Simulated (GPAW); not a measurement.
GaSb3: relaxation of cell and atoms with PBEsol

Crystal: GaSb3.

```
CELL_PARAMETERS angstrom
0.00000 3.73060 3.73060
3.73060 0.00000 3.73060
3.73060 3.73060 0.00000
ATOMIC_POSITIONS crystal
Sb 0.50000 0.50000 0.50000
Sb 0.75000 0.75000 0.75000
Sb 0.25000 0.25000 0.25000
Ga 0.00000 0.00000 0.00000
```

The cell comes from a database or a generator and needn't be the stable form of this composition.

| Quantity | Value |
| --- | --- |
| Program | GPAW 26.7.0 |
| Task | relaxation of cell and atoms |
| Functional | PBEsol |
| Potentials or basis | PAW data sets generated in the run's folder for this functional |
| Cutoff | 600 eV |
| Basis | pw |
| k mesh | 6 × 6 × 6 |
| Occupations | fermi-dirac, width 0.05 eV |
| Spin | no spin polarisation |
| Target pressure | 30 GPa |
| Maxiter | 150 |
| Optimizer | BFGS |
| Fmax | 0.02 eV/Å |
| Max steps | 60 |
| Target pressure | 30 GPa |
| Convergence | density=1e-05 forces=0.0001 |

```yaml
Relaxed_volume: 18.62 Å³/atom
Relaxed_cell: a = 4.722 Å, b = 4.722 Å, c = 4.722 Å, α = 60.00°, β = 60.00°, γ = 60.00°
Space_group_after_relaxing_to_0.05_Å: Fm-3m (No. 225)
Energy_change_on_relaxing_the_enthalpy_is_what_falls: +378.0 meV/atom
Ionic_steps: 6
Pressure_after_relaxing: 30.0 GPa
Band_gap_on_the_k_mesh: none (metal or under the smearing width)
```

Step by step:
| step | energy change (eV) | largest force (eV/Å) | pressure (GPa) | volume (Å³) |
| --- | --- | --- | --- | --- |
| 1 | 0.0000 | 0.0000 | -3.76 | 103.84 |
| 2 | -0.0904 | 0.0000 | -0.97 | 97.93 |
| 3 | 0.2983 | 0.0000 | 11.81 | 84.29 |
| 4 | 1.9033 | 0.0000 | 35.26 | 72.55 |
| 5 | 1.4610 | 0.0000 | 29.28 | 74.75 |
| 6 | 1.5121 | 0.0000 | 29.98 | 74.47 |

Final structure:
```cif
data_structure
_symmetry_space_group_name_H-M 'P 1'
_symmetry_Int_Tables_number 1
_cell_length_a 4.7225
_cell_length_b 4.7225
_cell_length_c 4.7225
_cell_angle_alpha 60.000
_cell_angle_beta 60.000
_cell_angle_gamma 60.000
_cell_volume 74.47
loop_
_atom_site_label
_atom_site_type_symbol
_atom_site_fract_x
_atom_site_fract_y
_atom_site_fract_z
_atom_site_occupancy
Sb1 Sb 0.50000 0.50000 0.50000 1
Sb2 Sb 0.75000 0.75000 0.75000 1
Sb3 Sb 0.25000 0.25000 0.25000 1
Ga1 Ga 0.00000 0.00000 0.00000 1
```

Levels at points of the mesh, in eV from the Fermi level:
| k point | band 21 | band 22 | band 23 | band 24 | band 25 | band 26 | band 27 | band 28 |
| --- | --- | --- | --- | --- | --- | --- | --- | --- |
| (0.00, 0.00, 0.00) | -3.82 | -3.53 | -3.53 | -3.53 | -1.54 | -1.47 | -1.47 | -1.47 |
| (0.50, 0.50, 0.00) | -7.17 | 1.51 | 1.51 | 2.08 | 2.33 | 2.33 | 2.53 | 3.14 |
| (0.50, 0.50, 0.50) | -5.08 | -4.00 | -4.00 | 0.44 | 0.81 | 2.42 | 2.42 | 3.09 |

It took 3.3 min on 1 thread of Arm Neoverse V2 (shared host), peak memory 0.25 GiB.

Caveat: the real-space grid changes only in steps as the cell moves; the volume moved by over 15 % at a fixed basis, so the end points are rough. The run has no spin-orbit coupling, so splittings on Sb are missing.
